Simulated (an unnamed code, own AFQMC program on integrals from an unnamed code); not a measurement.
# SiNH₂BrCl₂ (singlet): quantum Monte Carlo beside coupled cluster, def2-TZVP, part 2 of 2

unnamed code, Gaussian basis, and an in-house AFQMC program on its integrals; all values are calculated; def2-TZVP, frozen cores. The steps go on from the part before.

## (8) B3LYP (unrestricted)

in.yaml

```yaml
crystal:
  periodic: [false, false, false]
  atoms:
    - {symbol: N, position_ang: [-0.220600, 0.517316, 0.982279]}
    - {symbol: Si, position_ang: [0.085329, -0.358040, -0.438521]}
    - {symbol: Cl, position_ang: [1.446873, -1.825960, -0.006087]}
    - {symbol: Cl, position_ang: [-1.682875, -1.167555, -1.081687]}
    - {symbol: Br, position_ang: [0.915020, 0.822782, -2.126173]}
    - {symbol: H, position_ang: [0.543372, 0.813255, 1.579523]}
    - {symbol: H, position_ang: [-1.025819, 1.130202, 1.044966]}
basis:
  gaussian: {orbitals: def2-TZVP}
magnetization: {spin_polarized: true, initial_magnetization: 0}
hamiltonian: {xc: {name: B3LYP}}
```

The run is started by

```sh
dft run in.yaml --threads 2 --pin off --events-out ev --progress --plain --max-ram 16640MiB --backend cpu
```

The log of the run, shortened:

```text
Functional definition: B3LYP
  name "B3LYP"
  cite "Stephens, Devlin, Chabalowski & Frisch, J. Phys. Chem. 98, 11623 (1994) doi:10.1021/j100096a001"
  cite "Becke, Phys. Rev. A 38, 3098 (1988) doi:10.1103/PhysRevA.38.3098"
  cite "Lee, Yang & Parr, Phys. Rev. B 37, 785 (1988) doi:10.1103/PhysRevB.37.785"
  cite "Vosko, Wilk & Nusair, Can. J. Phys. 58, 1200 (1980) doi:10.1139/p80-159"
[...]
1443 factors; their error is unknown
[...]
mean field -104500.79947270 eV, -3840.3335474358 hartree, gradient 3.7e-5 eV, S^2 0.000000; 0 other end points of the search recorded, 0 dependent functions left out
reference -104500.79975091 eV, -3840.3335576599 hartree; 46, 46 occupied and 156, 156 virtual orbitals, 1443 factors
Total energy: -104500.79975091 eV, -3840.3335576599 hartree
```

It took 8.5 s on 2 threads of AMD EPYC 7R13 (Zen 3), shared host; peak memory 1.6 GiB.

From the report: ⟨S²⟩ of the determinant 0.000 (pure singlet: 0.00).

## (9) wB97M-V (unrestricted)

Edit in.yaml of step 8 so:

```diff
@@ -13,2 +13,3 @@
 magnetization: {spin_polarized: true, initial_magnetization: 0}
-hamiltonian: {xc: {name: B3LYP}}
+hamiltonian: {xc: {name: wB97M-V}}
+output: {orbitals: {seedname: orbitals}}
```

Same command.

The log of the run, shortened:

```text
Functional definition: wB97M-V
  name "wB97M-V"
  cite "Mardirossian & Head-Gordon, J. Chem. Phys. 144, 214110 (2016) doi:10.1063/1.4952647"
  cite "Becke, J. Chem. Phys. 107, 8554 (1997) doi:10.1063/1.475007"
  cite "Vydrov & Van Voorhis, J. Chem. Phys. 133, 244103 (2010) doi:10.1063/1.3521275"
  # Of w^i u^j: cxij and so on, Table III.
[...]
  gx(w, u) = 1 - cx + cx01*u + cx10*w
  gss(w, u) = css00 + css04*u^4 + css10*w + css20*w^2 + css43*w^4*u^3
  gos(w, u) = cos00 + cos10*w + (cos20 + cos21*u)*w^2 + (cos60 + cos61*u)*w^6
[...]
      + integral(e_c_pw_mod_opposite_spin*gos(b97_w_opposite, b97_u_opposite)) + vv10(b, c)
1429 factors; their error is unknown
257 factors; integrals over basis functions are off by at most 3.4e-5 eV
[...]
mean field -104492.87681223 eV, -3840.0423950337 hartree, gradient 4.8e-5 eV, S^2 0.000000; 0 other end points of the search recorded, 0 dependent functions left out
reference -104492.87685468 eV, -3840.0423965939 hartree; 46, 46 occupied and 156, 156 virtual orbitals, 1429 factors
Total energy: -104492.87685468 eV, -3840.0423965939 hartree
```

Wall time 21 s (2 threads of AMD EPYC 7R13 (Zen 3), shared host); peak memory 3.6 GiB.

From the report: ⟨S²⟩ of the determinant 0.000 (pure singlet: 0.00).

## (10) B2PLYP (unrestricted)

Edit in.yaml of step 9 so:

```diff
@@ -13,3 +13,3 @@
 magnetization: {spin_polarized: true, initial_magnetization: 0}
-hamiltonian: {xc: {name: wB97M-V}}
-output: {orbitals: {seedname: orbitals}}
+hamiltonian: {xc: {name: B2PLYP}}
+correlation: {electrons: outside_noble_gas}
```

Same command.

The log of the run, shortened:

```text
Functional definition: B2PLYP
  name "B2PLYP"
  cite "Grimme, J. Chem. Phys. 124, 034108 (2006) doi:10.1063/1.2148954"
  cite "Becke, Phys. Rev. A 38, 3098 (1988) doi:10.1103/PhysRevA.38.3098"
  cite "Lee, Yang & Parr, Phys. Rev. B 37, 785 (1988) doi:10.1103/PhysRevB.37.785"
[...]
1275 factors; integrals over basis functions are off by at most 1.1e-3 eV
[...]
mean field -104468.32376265 eV, -3839.1400871043 hartree, gradient 4.9e-6 eV, S^2 0.000000; 0 other end points of the search recorded, 0 dependent functions left out
30 core orbitals not correlated: weight in the atoms' cores, before any rotation towards them, 1.000 or more for the frozen orbitals, at most 0.000 for the correlated occupied ones
reference -104468.32393907 eV, -3839.1400935876 hartree; 16, 16 occupied and 156, 156 virtual orbitals, 1275 factors
second order -28.16876261 eV of doubles, -0.00000000 eV of singles
Total energy: -104475.92950498 eV, -3839.4195929794 hartree
```

It took 11 s on 2 threads of AMD EPYC 7R13 (Zen 3), shared host; peak memory 6.3 GiB.

From the report: ⟨S²⟩ of the determinant 0.000 (pure singlet: 0.00).

## (11) Phaseless AFQMC, CISD trial on RHF

It reads the integrals that the CCSD(T) run on this determinant wrote.

The run is started by

```sh
afqmc ham --method phaseless --trial cisd --walkers 400 --populations 10 --least-time 60 --time-step 0.005 --steps-per-block 50 --equilibration-blocks 28 --max-blocks 4000 --target-error 0.00034 --factor-cut 1e-05 --seed 2351 --release-times 0.21,0.42,0.63,0.9 --release-step 0.03 --release-every 5 --taylor-order 6
```

The log of the run:

```text
orbitals 172  electrons 16 16  factors 1218 of 1275
reference energy -3836.22276568 Eh
CCSD correlation -0.90343060 Eh in 11 cycles, weight of the determinant in the CISD state 0.7365
energy of the start -3837.126181 Eh
 block  time / (1/Eh)  mean weight  energy / Eh
     1     0.250  0.9970  -3837.080962
     2     0.500  1.0006  -3837.103737
     3     0.750  1.0001  -3837.125077
     4     1.000  1.0000  -3837.144880
     5     1.250  1.0001  -3837.147144
     6     1.500  1.0000  -3837.153413
     7     1.750  0.9995  -3837.154170
     8     2.000  0.9998  -3837.161754
     9     2.250  1.0036  -3837.157835
    10     2.500  0.9987  -3837.167634
    15     3.750  0.9979  -3837.169258
    22     5.500  0.9993  -3837.165161
    29     7.250  0.9997  -3837.159916
    36     9.000  0.9992  -3837.164864
    43    10.750  1.0019  -3837.169627
    50    12.500  0.9988  -3837.175675
    57    14.250  1.0015  -3837.156969
    64    16.000  1.0013  -3837.173067
    71    17.750  1.0021  -3837.163595
    78    19.500  1.0005  -3837.167207
    85    21.250  0.9998  -3837.166185
    92    23.000  0.9980  -3837.158389
    99    24.750  1.0001  -3837.162282
   106    26.500  1.0025  -3837.160218
   113    28.250  1.0000  -3837.164775
   120    30.000  1.0002  -3837.165605
   127    31.750  1.0018  -3837.159943
   134    33.500  0.9992  -3837.177097
   141    35.250  1.0006  -3837.162637
   148    37.000  1.0005  -3837.164803
   155    38.750  1.0003  -3837.166569
   162    40.500  0.9997  -3837.163543
   169    42.250  1.0009  -3837.169392
   176    44.000  1.0002  -3837.167728
   183    45.750  0.9998  -3837.171358
   190    47.500  1.0005  -3837.165558
   197    49.250  1.0028  -3837.162091
   204    51.000  0.9996  -3837.168763
   211    52.750  1.0002  -3837.170950
   218    54.500  0.9996  -3837.177793
   225    56.250  1.0001  -3837.168305
   232    58.000  1.0005  -3837.165118
   239    59.750  1.0022  -3837.169564
   246    61.500  1.0003  -3837.154781
   253    63.250  1.0007  -3837.171221
   260    65.000  0.9998  -3837.162988
   267    66.750  0.9982  -3837.167318
   274    68.500  0.9987  -3837.165208
   281    70.250  1.0018  -3837.176393
error from the spread of 10 populations
released: time / (1/Eh)  energy / Eh  error  mean overlap
  0.21  -3837.168092  0.000913  0.9830
  0.42  -3837.168446  0.000839  0.9746
  0.63  -3837.167623  0.001198  0.9687
  0.90  -3837.169603  0.001700  0.9600
energy -3837.166837 +/- 0.000626 Eh
```

Energy -104414.6289 ± 0.0170 eV. Caveats: constraint bias not in the error; error above the target.

## (12) UHF

Edit in.yaml of step 10 so:

```diff
@@ -13,3 +13,3 @@
 magnetization: {spin_polarized: true, initial_magnetization: 0}
-hamiltonian: {xc: {name: B2PLYP}}
-correlation: {electrons: outside_noble_gas}
+hamiltonian: {xc: hf}
+output: {orbitals: {seedname: orbitals}}
```

The run is started by

```sh
dft run in.yaml --threads 2 --pin off --events-out ev --progress --plain --max-ram 49920MiB --backend cuda --devices 0, --max-vram 37GiB
```

The log of the run:

```text
Functional definition: HF
  name "HF"
  cite "Fock, Z. Phys. 61, 126 (1930) doi:10.1007/BF01340294"
  parent pbe
  exchange = exact_x
  correlation = 0
1677 factors; their error is unknown
mean field evaluation 1: about -104383.9811 eV, gradient 2.5e1 eV
mean field evaluation 2: about -104385.9227 eV, gradient 1.4e1 eV
mean field evaluation 4: about -104386.6674 eV, gradient 3.7e-1 eV
mean field evaluation 8: about -104388.9362 eV, gradient 1.1e0 eV
mean field evaluation 16: about -104388.9379 eV, gradient 3.0e-5 eV
mean field -104388.93791370 eV, -3836.2227109648 hartree, gradient 3.0e-5 eV, S^2 0.000000; 0 other end points of the search recorded, 0 dependent functions left out
reference -104388.93791370 eV, -3836.2227109648 hartree; 46, 46 occupied and 156, 156 virtual orbitals, 1677 factors
Total energy: -104388.93791370 eV, -3836.2227109648 hartree
```

It took 2.1 s on 1 × NVIDIA H100 80GB HBM3 with 2 threads of AMD EPYC 7R13 (Zen 3), shared host; peak host memory 6.3 GiB.

From the report: ⟨S²⟩ of the determinant 0.000 (pure singlet: 0.00).

## (13) AFQMC on the ladder

On the RHF determinant, counted from CCSD(T) (a yardstick, not exact):

```
                                               level   energy (eV)  from CCSD(T) (meV)  statistical error (meV)
                                                  HF  -104388.9394            +25636.0                                  
                                                 MP2  -104412.0765             +2498.9                                  
                                                CCSD  -104413.5230             +1052.4                                  
                                             CCSD(T)  -104414.5754                 0.0                                  
Phaseless AFQMC, CISD trial, step 0.005, 400 walkers  -104414.6289               -53.5                     17.0
```

The functionals' totals stand on their own zeros and serve differences with other points: PBE -104472.237 eV; r2SCAN -104495.409 eV; PBE0 -104477.560 eV; B3LYP -104500.800 eV; wB97M-V -104492.877 eV; B2PLYP -104475.930 eV.

## (14) Outcome

What follows sums up all 2 parts.

| quantity | value |
| --- | --- |
| Phaseless AFQMC, CISD trial on RHF from CCSD(T) | -53.5 ± 17.0 meV |

**Reading.** On RHF the phaseless walk with the CISD trial lies -53.5 meV from CCSD(T), 3 times its error bar. Error bars are statistical and leave out the constraint, the time step and what remains of the start.
